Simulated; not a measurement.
# CO on a GaAs(110) slab cut from the F-43m phase: a probe moved over the surface at fixed height

A grid of calculations on CO on a GaAs(110) slab cut from the F-43m phase (6 atoms of substrate and one adsorbate in a 1 × 1 cell), to see where the energy is lowest and how it rises around there.

Method: DFT PBE+D3(BJ), scalar-relativistic, plane waves, PAW.

4 further runs of the same task are left out: 4 set aside as unsound or not needed.

### Step 1. The structure to begin with

Symmetry: F-43m, No. 216, cubic system. The conventional cell has a = 5.654 Å, b = 5.654 Å, c = 5.654 Å, α = 90.00°, β = 90.00°, γ = 90.00°. Ga (site symmetry -43m) has 4 As at 2.45 Å as nearest neighbours. Around As (site symmetry -43m) lie 4 Ga at 2.45 Å.

Structure file:

```
CELL_PARAMETERS angstrom
0.00000 2.82685 2.82685
2.82685 0.00000 2.82685
2.82685 2.82685 0.00000
ATOMIC_POSITIONS crystal
Ga 0.00000 0.00000 0.00000
As 0.75000 0.75000 0.75000
```

Source of the structure: the Crystallography Open Database.

### Step 2. A first look at the start

Input file input.yaml:

```yaml
crystal:
  lattice:
    - [0.0, 2.82685, 2.82685]
    - [2.82685, 0.0, 2.82685]
    - [2.82685, 2.82685, 0.0]
  atoms:
    - { symbol: Ga, position: [0.0, 0.0, 0.0] }
    - { symbol: As, position: [0.75, 0.75, 0.75] }
basis:
  ecutwfc: 420
kpoints:
  mp_grid: { grid: [6, 6, 6] }
hamiltonian:
  xc: pbe
  pseudopotentials: { kind: paw, paw: { folder: soft_1 } }
  dispersion: d3bj
scf:
  occupations: { method: gaussian, width: 0.1 }
output:
  forces: true
  stress: true
  eigenvalues: true
```

Run with:

```sh
dft run input.yaml --threads 2 --pin off --max-ram 6144MiB --backend cpu --events-out ev --progress --plain --runs-dir out
```

Output, shortened:

```text
Warning: RAYON_NUM_THREADS=2 ignored (pool sized by the plan → 2); use --threads N
[...]
Pseudopotentials: kind: paw
Pseudopotential: Ga, paw, valence charge 13, recommended cutoff 420 eV (normal), <dir>
Pseudopotential: As, paw, valence charge 15, recommended cutoff 420 eV (normal), <dir>
Functional definition: PBE
[...]
Crystal: 2 atoms, lattice volume = 45.179 Å³
Basis set: ecut = 420 eV, 893 PW (Γ), exchange–correlation on 54×54×54 points (8 copies of the dense FFT grid, shifted against one another)
Bands: 18, of which v1, the nominal top of the filled ones, is band 14 counted from 1 (13 counted from 0)
Symmetry: 24 space group operations
Space group: F-43m (ITA 216), of the structure as read, at distance tolerance 3.6e-5 Å
[...]
SCF converged after 7 iterations
Free energy (F): -8640.476164 eV
[...]
E sigma→0 (E₀):  -8640.476164 eV
Entropy (-TS):   -0.000001 eV (-0.001 meV/atom)
Fermi energy:    8.201060 eV
[...]
--- Forces (eV/Å), atoms counted from 1 ---
  atom   1  Ga     0.00000000    -0.00000000     0.00000000
  atom   2  As     0.00000000    -0.00000000    -0.00000000
[...]
--- Stress (GPa, compression-positive) ---
        0.802122      -0.000000       0.000000
        0.000000       0.802122       0.000000
       -0.000000       0.000000       0.802122
  P = ⅓ Tr σ = 0.8021 GPa (8.021 kbar)
--- Band table (eV; the first three rows and the last of 16) ---
  k-point 0: bands = ["-27.2005", "-27.2005", "-27.2005", "-27.1911", "-27.1911", "-6.8596", "-6.8596", "-6.8596", "-6.7812", "-6.7812", "-4.7939", "7.9331", "7.9331", "7.9331", "8.4491", "11.6676", "11.6676", "11.6676"]
[...]
```

It took 0.87 s on 2 threads of Arm Neoverse V2, shared host; peak memory 0.29 GiB.

The probe gives pressure 0.8 GPa, largest force 0.00 eV/Å, gap on this mesh 0.52 eV. By this gap the next run takes a mesh of 12×12×12 and a smearing of 0.02 eV.

### Step 3. Relaxing cell and atoms

Edit input.yaml of step 2 so:

```diff
@@ -11,3 +11,3 @@
 kpoints:
-  mp_grid: { grid: [6, 6, 6] }
+  mp_grid: { grid: [12, 12, 12] }
 hamiltonian:
@@ -17,3 +17,3 @@
 scf:
-  occupations: { method: gaussian, width: 0.1 }
+  occupations: { method: gaussian, width: 0.02 }
 output:
@@ -22 +22,6 @@
   eigenvalues: true
+relax:
+  adjacent_minimum: "off"
+  f_tol: 0.005
+  max_steps: 80
+  cell: { stress_tol: 0.05 }
```

Run with:

```sh
dft run input.yaml --threads 2 --pin off --max-ram 6144MiB --backend cpu --events-out ev --progress --plain --runs-dir out
```

Output:

```text
Warning: RAYON_NUM_THREADS=2 ignored (pool sized by the plan → 2); use --threads N
Engine: dft, aarch64-unknown-linux-gnu
[... 4 set-up lines as earlier in the session ...]
  parameter kappa = 0.804
  parameter beta = 0.06672455060314922
  exchange = pbe_x(kappa = kappa, mu = beta*pi^2/3)
  correlation = pbe_c(beta = beta)
Crystal: 2 atoms, lattice volume = 45.179 Å³
Basis set: ecut = 420 eV, 893 PW (Γ), exchange–correlation on 54×54×54 points (8 copies of the dense FFT grid, shifted against one another)
Bands: 18, of which v1, the nominal top of the filled ones, is band 14 counted from 1 (13 counted from 0)
[... 2 set-up lines as earlier in the session ...]
k-points: 72 of 1728 (time reversal used)
Non-local potential: Ga, projectors of the file, l = 0: 2, l = 1: 2, l = 2: 3, l = 3: 1
Non-local potential: As, projectors of the file, l = 0: 2, l = 1: 2, l = 2: 3, l = 3: 1
PAW form: soft (Blöchl's): semilocal exchange-correlation on the pseudo side does not see the compensation charge
PAW one-centre angular grid: Ga, 590 points (default); XC on 64 Gauss nodes
PAW one-centre angular grid: As, 590 points (default); XC on 64 Gauss nodes
Initial density: superposition of atomic densities (chi_scale 0.1, normalization cell, long waves kept (reshape's long-wave potential 0.00 eV rms))
Initial wavefunctions: pseudopotential atomic-orbital guess
Functional: x = pbe(κ = 0.804, μ = 0.2195149727645171), c = pbe(β = 0.06672455060314922)
SCF iter   1: F=—  HF=-8640.585594 eV  |F-HF|=—  |Δ(HF+E_count)|=         —  Δρ=4.37e-2  dr2=4.80e-1  ethr=3.10e-3  ⟨swp⟩=6.0  Hψ=6211  notcnv=0
preconditioner: auto → none  [insulator: Δε(μ)=0.521 eV  Ē_g=15.729 eV  σ=0.020 eV  W_gap=1.00  n_scr=14 (ndim 8)  ℏωp=23.4 eV  f_vac=0.001  D(μ)=0.00/eV (n_scr^D=0)  ε∞_Penn≈3.2]
SCF iter   2: F=—  HF=-8640.514038 eV  |F-HF|=—  |Δ(HF+E_count)|=   7.16e-2  Δρ=1.87e-2  dr2=8.86e-2  ethr=1.72e-3  ⟨swp⟩=2.0  Hψ=2160  notcnv=0
SCF iter   3: F=—  HF=-8640.508517 eV  |F-HF|=—  |Δ(HF+E_count)|=   5.52e-3  Δρ=6.01e-3  dr2=9.40e-3  ethr=3.16e-4  ⟨swp⟩=2.1  Hψ=2252  notcnv=0
SCF iter   4: F=—  HF=-8640.500717 eV  |F-HF|=—  |Δ(HF+E_count)|=   7.80e-3  Δρ=9.09e-4  dr2=1.30e-4  ethr=3.36e-5  ⟨swp⟩=2.7  Hψ=2308  notcnv=0
SCF iter   5: F=—  HF=-8640.500806 eV  |F-HF|=—  |Δ(HF+E_count)|=   8.87e-5  Δρ=2.39e-4  dr2=1.88e-5  ethr=4.63e-7  ⟨swp⟩=2.0  Hψ=2304  notcnv=0
SCF iter   6: F=—  HF=-8640.500804 eV  |F-HF|=—  |Δ(HF+E_count)|=   1.16e-6  Δρ=6.93e-5  dr2=1.19e-6  ethr=6.73e-8  ⟨swp⟩=2.0  Hψ=2304  notcnv=0
SCF iter   7: F=-8640.500805 eV  HF=-8640.500805 eV  |F-HF|=2.22e-8  |Δ(HF+E_count)|=   1.64e-7  Δρ=1.07e-5  dr2=3.54e-8  ethr=3.57e-10  ⟨swp⟩=6.3  Hψ=6713  notcnv=0
SCF 1 converged in 7 iterations: F = -8640.500805 eV  dr2 = 3.54e-8
relax step   1: F+E_penalty+E_count = -8640.50080454 eV  Δ(F+E_penalty+E_count) = +0.000e0 eV  max|allowed force component| = 3.144e-18 eV/Å  Δτ_max = 0.0000 Å  P = +0.835 GPa  Ω = 45.179 Å³  (7 SCF iters, dr2 threshold 1.00e-7 eV, accepted)
Crystal: 2 atoms, lattice volume = 45.623 Å³
Initial density: handed on by an earlier stage of this run
Initial wavefunctions: those handed on with the density
iter 1 solved again at ethr=2.91e-7 eV; its pass at ethr=3.10e-3 eV (dr2=8.16e-5 eV) is discarded
SCF iter   1: F=—  HF=-8640.502069 eV  |F-HF|=—  |Δ(HF+E_count)|=         —  Δρ=4.22e-4  dr2=8.33e-5  ethr=2.91e-7  ⟨swp⟩=2.2  Hψ=7616  notcnv=0
preconditioner: auto → none  [insulator: Δε(μ)=0.446 eV  Ē_g=15.423 eV  σ=0.020 eV  W_gap=1.00  n_scr=14 (ndim 8)  ℏωp=23.3 eV  f_vac=0.082  D(μ)=0.00/eV (n_scr^D=0)  ε∞_Penn≈3.3]
SCF iter   2: F=—  HF=-8640.502064 eV  |F-HF|=—  |Δ(HF+E_count)|=   5.18e-6  Δρ=1.81e-4  dr2=1.41e-5  ethr=2.91e-7  ⟨swp⟩=2.0  Hψ=1944  notcnv=0
SCF iter   3: F=—  HF=-8640.502068 eV  |F-HF|=—  |Δ(HF+E_count)|=   3.87e-6  Δρ=5.69e-5  dr2=9.01e-7  ethr=5.04e-8  ⟨swp⟩=2.4  Hψ=2264  notcnv=0
SCF iter   4: F=-8640.502068 eV  HF=-8640.502068 eV  |F-HF|=3.46e-8  |Δ(HF+E_count)|=   5.62e-7  Δρ=1.37e-5  dr2=5.86e-8  ethr=7.14e-10  ⟨swp⟩=6.2  Hψ=6682  notcnv=0
SCF 2 converged in 4 iterations: F = -8640.502068 eV  dr2 = 5.86e-8
relax step   2: F+E_penalty+E_count = -8640.50206759 eV  Δ(F+E_penalty+E_count) = -1.263e-3 eV  max|allowed force component| = 5.493e-18 eV/Å  Δτ_max = 0.0000 Å  P = +0.150 GPa  Ω = 45.623 Å³  energy of the carried Pulay correction = -9.256e-5 eV  (4 SCF iters, dr2 threshold 2.00e-7 eV, accepted)
Crystal: 2 atoms, lattice volume = 45.722 Å³
iter 1 solved again at ethr=1.50e-8 eV; its pass at ethr=3.10e-3 eV (dr2=4.20e-6 eV) is discarded
SCF iter   1: F=—  HF=-8640.502097 eV  |F-HF|=—  |Δ(HF+E_count)|=         —  Δρ=9.46e-5  dr2=4.26e-6  ethr=1.50e-8  ⟨swp⟩=2.1  Hψ=7387  notcnv=0
preconditioner: auto → none  [insulator: Δε(μ)=0.430 eV  Ē_g=15.417 eV  σ=0.020 eV  W_gap=1.00  n_scr=14 (ndim 8)  ℏωp=23.3 eV  f_vac=0.082  D(μ)=0.00/eV (n_scr^D=0)  ε∞_Penn≈3.3]
SCF iter   2: F=—  HF=-8640.502094 eV  |F-HF|=—  |Δ(HF+E_count)|=   3.13e-6  Δρ=4.33e-5  dr2=8.03e-7  ethr=1.50e-8  ⟨swp⟩=2.2  Hψ=1649  notcnv=0
SCF iter   3: F=—  HF=-8640.502094 eV  |F-HF|=—  |Δ(HF+E_count)|=   4.06e-7  Δρ=1.01e-5  dr2=3.67e-8  ethr=2.00e-10  ⟨swp⟩=3.2  Hψ=5665  notcnv=0
SCF iter   4: F=-8640.502094 eV  HF=-8640.502094 eV  |F-HF|=2.62e-9  |Δ(HF+E_count)|=   1.09e-8  Δρ=3.17e-6  dr2=2.76e-9  ethr=1.31e-10  ⟨swp⟩=4.0  Hψ=4612  notcnv=0
SCF 3 converged in 4 iterations: F = -8640.502094 eV  dr2 = 2.76e-9
relax step   3: F+E_penalty+E_count = -8640.50209445 eV  Δ(F+E_penalty+E_count) = -2.687e-5 eV  max|allowed force component| = 4.626e-18 eV/Å  Δτ_max = 0.0000 Å  P = +0.004 GPa  Ω = 45.722 Å³  energy of the carried Pulay correction = -1.129e-4 eV  (4 SCF iters, dr2 threshold 5.61e-8 eV, accepted)
Initial wavefunctions: pseudopotential atomic-orbital guess (no wavefunctions were taken with the density)
iter 1 solved again at ethr=3.60e-7 eV; its pass at ethr=3.10e-3 eV (dr2=1.01e-4 eV) is discarded
SCF iter   1: F=—  HF=-8640.502208 eV  |F-HF|=—  |Δ(HF+E_count)|=         —  Δρ=1.49e-5  dr2=3.82e-8  ethr=3.60e-7  ⟨swp⟩=3.0  Hψ=9323  notcnv=0
eigensolver tolerance schedule: the retry pair's looser diagonalisation over-reported the residual by 2634.33 of it (diagonalisation noise at 0.44 of the residual, at the tolerance the schedule requests for it); recorded, not acted on — ethr = c·dr2/N_el stays at c = 1.0e-1
preconditioner: auto → none  [insulator: Δε(μ)=0.430 eV  Ē_g=15.418 eV  σ=0.020 eV  W_gap=1.00  n_scr=14 (ndim 8)  ℏωp=23.3 eV  f_vac=0.079  D(μ)=0.00/eV (n_scr^D=0)  ε∞_Penn≈3.3]
SCF iter   2: F=—  HF=-8640.502205 eV  |F-HF|=—  |Δ(HF+E_count)|=   3.02e-6  Δρ=1.28e-5  dr2=3.18e-8  ethr=1.36e-10  ⟨swp⟩=2.2  Hψ=2304  notcnv=0
SCF iter   3: F=—  HF=-8640.502205 eV  |F-HF|=—  |Δ(HF+E_count)|=   1.17e-8  Δρ=3.11e-6  dr2=5.05e-9  ethr=1.14e-10  ⟨swp⟩=2.0  Hψ=1944  notcnv=0
SCF iter   4: F=—  HF=-8640.502205 eV  |F-HF|=—  |Δ(HF+E_count)|=   5.95e-9  Δρ=4.81e-7  dr2=1.22e-10  ethr=1.81e-11  ⟨swp⟩=2.0  Hψ=1944  notcnv=0
SCF iter   5: F=-8640.502205 eV  HF=-8640.502205 eV  |F-HF|=0.00e0  |Δ(HF+E_count)|=  1.46e-11  Δρ=1.63e-7  dr2=1.17e-11  ethr=1.00e-12  ⟨swp⟩=5.9  Hψ=5813  notcnv=0
SCF 4 converged in 5 iterations: F = -8640.502205 eV  dr2 = 1.17e-11
relax step   4: F+E_penalty+E_count = -8640.50220500 eV  Δ(F+E_penalty+E_count) = -1.105e-4 eV  max|allowed force component| = 4.265e-18 eV/Å  Δτ_max = 0.0000 Å  P = +0.004 GPa  Ω = 45.722 Å³  stress off target by 4.02e-3 GPa  SCF on the basis re-selected at this cell (its energy is not comparable with the rows above)  (5 SCF iters)
basis re-selected at this cell: Δ(F+E_penalty+E_count) = -1.105e-4 eV, ΔP = +0.000 GPa vs the last step (what re-selecting the basis moved, of the pressure what is left beyond the Pulay correction that the steps carried, after the strain that the cell walked since its last selection, with what the two solves' SCF thresholds leave and, on support functions, any second-order correction that the steps lacked; it is no measure of the basis error at this ecutwfc). This SCF's stress stands 4.02e-3 GPa from its target on what of the cell is left free (relax.cell.stress_tol is 5.00e-2 GPa) and its largest allowed force component is 4.26e-18 eV/Å (relax.f_tol is 5.00e-3 eV/Å): within both
SCF converged after 5 iterations
Free energy (F): -8640.502205 eV
Harris-Foulkes:  -8640.502205 eV  (|F-HF|=0.00e0)
Internal energy: -8640.502205 eV  (E = F + TS)
E sigma→0 (E₀):  -8640.502205 eV
Fermi energy:    7.980868 eV
--- Per-component energies (eV) ---
  E_band       = -323.079564
  E_kinetic    = 209.606328
  E_local      = -3675.520261  (includes V_loc(G=0)·N_el)
  E_nonlocal   = -486.326796
  E_hartree    = 2139.026463
  E_xc         = -133.847230
  E_vxc        = -129.882537  (∫ρ·V_xc dr)
  E_paw        = -4004.784429  (= ΣΔE_a)
  E_vpaw       = -519.009067  (= ΣTr[D̂ρ^β])
  E_aug_tail   = -0.000277  (compensation charges beyond the density's cutoff)
  E_ewald      = -2688.014441
  E_disp       = -0.641562  (pairwise vdW)
  E_smearing   = -0.000000  (= −TS)
  E_closure    = -0.000000  (closes the sum)
  Σ components = -8640.502205   (vs F -8640.502205, Δ=0.00e0)
--- Forces (eV/Å), atoms counted from 1 ---
  atom   1  Ga    -0.00000000    -0.00000000    -0.00000000
  atom   2  As     0.00000000     0.00000000    -0.00000000
  max |Σ_I F_I| component: 6.51e-18 eV/Å
--- Stress (GPa, compression-positive) ---
        0.004022      -0.000000      -0.000000
        0.000000       0.004022       0.000000
       -0.000000       0.000000       0.004022
  P = ⅓ Tr σ = 0.0040 GPa (0.040 kbar)
--- Band table (eV; the first three rows and the last of 72) ---
  k-point 0: bands = ["-27.3661", "-27.3661", "-27.3661", "-27.3572", "-27.3572", "-6.9927", "-6.9927", "-6.9927", "-6.9169", "-6.9169", "-4.8758", "7.7655", "7.7655", "7.7655", "8.1952", "11.5040", "11.5040", "11.5040"]
  k-point 1: bands = ["-27.3661", "-27.3661", "-27.3661", "-27.3572", "-27.3572", "-6.9988", "-6.9912", "-6.9912", "-6.9171", "-6.9171", "-4.7953", "6.5394", "7.6545", "7.6545", "9.0609", "11.6509", "11.6699", "11.6699"]
  k-point 2: bands = ["-27.3661", "-27.3659", "-27.3659", "-27.3571", "-27.3571", "-7.0145", "-6.9870", "-6.9870", "-6.9172", "-6.9172", "-4.5610", "5.0612", "7.3927", "7.3927", "9.3533", "12.0426", "12.0426", "12.4151"]
  k-point 71: bands = ["-27.3659", "-27.3655", "-27.3644", "-27.3573", "-27.3566", "-7.0888", "-6.9623", "-6.9501", "-6.9271", "-6.9134", "-2.3742", "1.1961", "4.2916", "4.4847", "12.3338", "12.4839", "13.1450", "13.8124"]
--- Relaxed structure (3 steps of the walk, 3 accepted, 1 SCFs on fresh bases) ---
  F+E_penalty+E_count = -8640.50220500 eV   max|allowed force component| = 4.265e-18 eV/Å   (the final SCF, on the basis selected at the relaxed cell)
  cell:  # Å, volume = 45.7215 Å³
    - [-1.082766556990313e-33, 2.838116688319072, 2.838116688319072]
    - [2.838116688319072, 2.191009974145104e-33, 2.838116688319072]
    - [2.838116688319072, 2.838116688319072, 3.452114552286762e-33]
  atoms:
    - { symbol: Ga, position: [4.939417406939689e-34, -5.052967232386579e-34, -6.074915661408583e-34] }
    - { symbol: As, position: [0.75, 0.75, 0.75] }
```

It took 13 s on 2 threads of Arm Neoverse V2, shared host; peak memory 0.38 GiB.

The steps of the relaxation:

| step | E - E(step 1) (eV/cell) | largest force component (eV/Å) | pressure (GPa) | volume (Å³) |
| --- | --- | --- | --- | --- |
| 1 | 0.0000 | 0.0000 | 0.83 | 45.18 |
| 2 | -0.0013 | 0.0000 | 0.15 | 45.62 |
| 3 | -0.0013 | 0.0000 | 0.00 | 45.72 |
| 4 | -0.0014 | 0.0000 | 0.00 | 45.72 |

Step 1 is the start. Step 4 repeats the geometry before it on a plane-wave basis chosen anew for that cell, so its energy need not be comparable with the rows above.

Lengths and angles in the start's conventional setting:

|  | before | after | change |
| --- | --- | --- | --- |
| a (Å) | 5.654 | 5.676 | +0.4 % |
| b (Å) | 5.654 | 5.676 | +0.4 % |
| c (Å) | 5.654 | 5.676 | +0.4 % |
| volume (Å³/atom) | 22.59 | 22.86 | +1.2 % |
| shortest distance (Å) | 2.448 | 2.458 | +0.4 % |
| space group (0.01 Å) | F-43m | F-43m | same |

Forces and stress were held to the start's 24 operations: a distortion of lower symmetry was not tested.

(Part 1 of 4 ends here.)
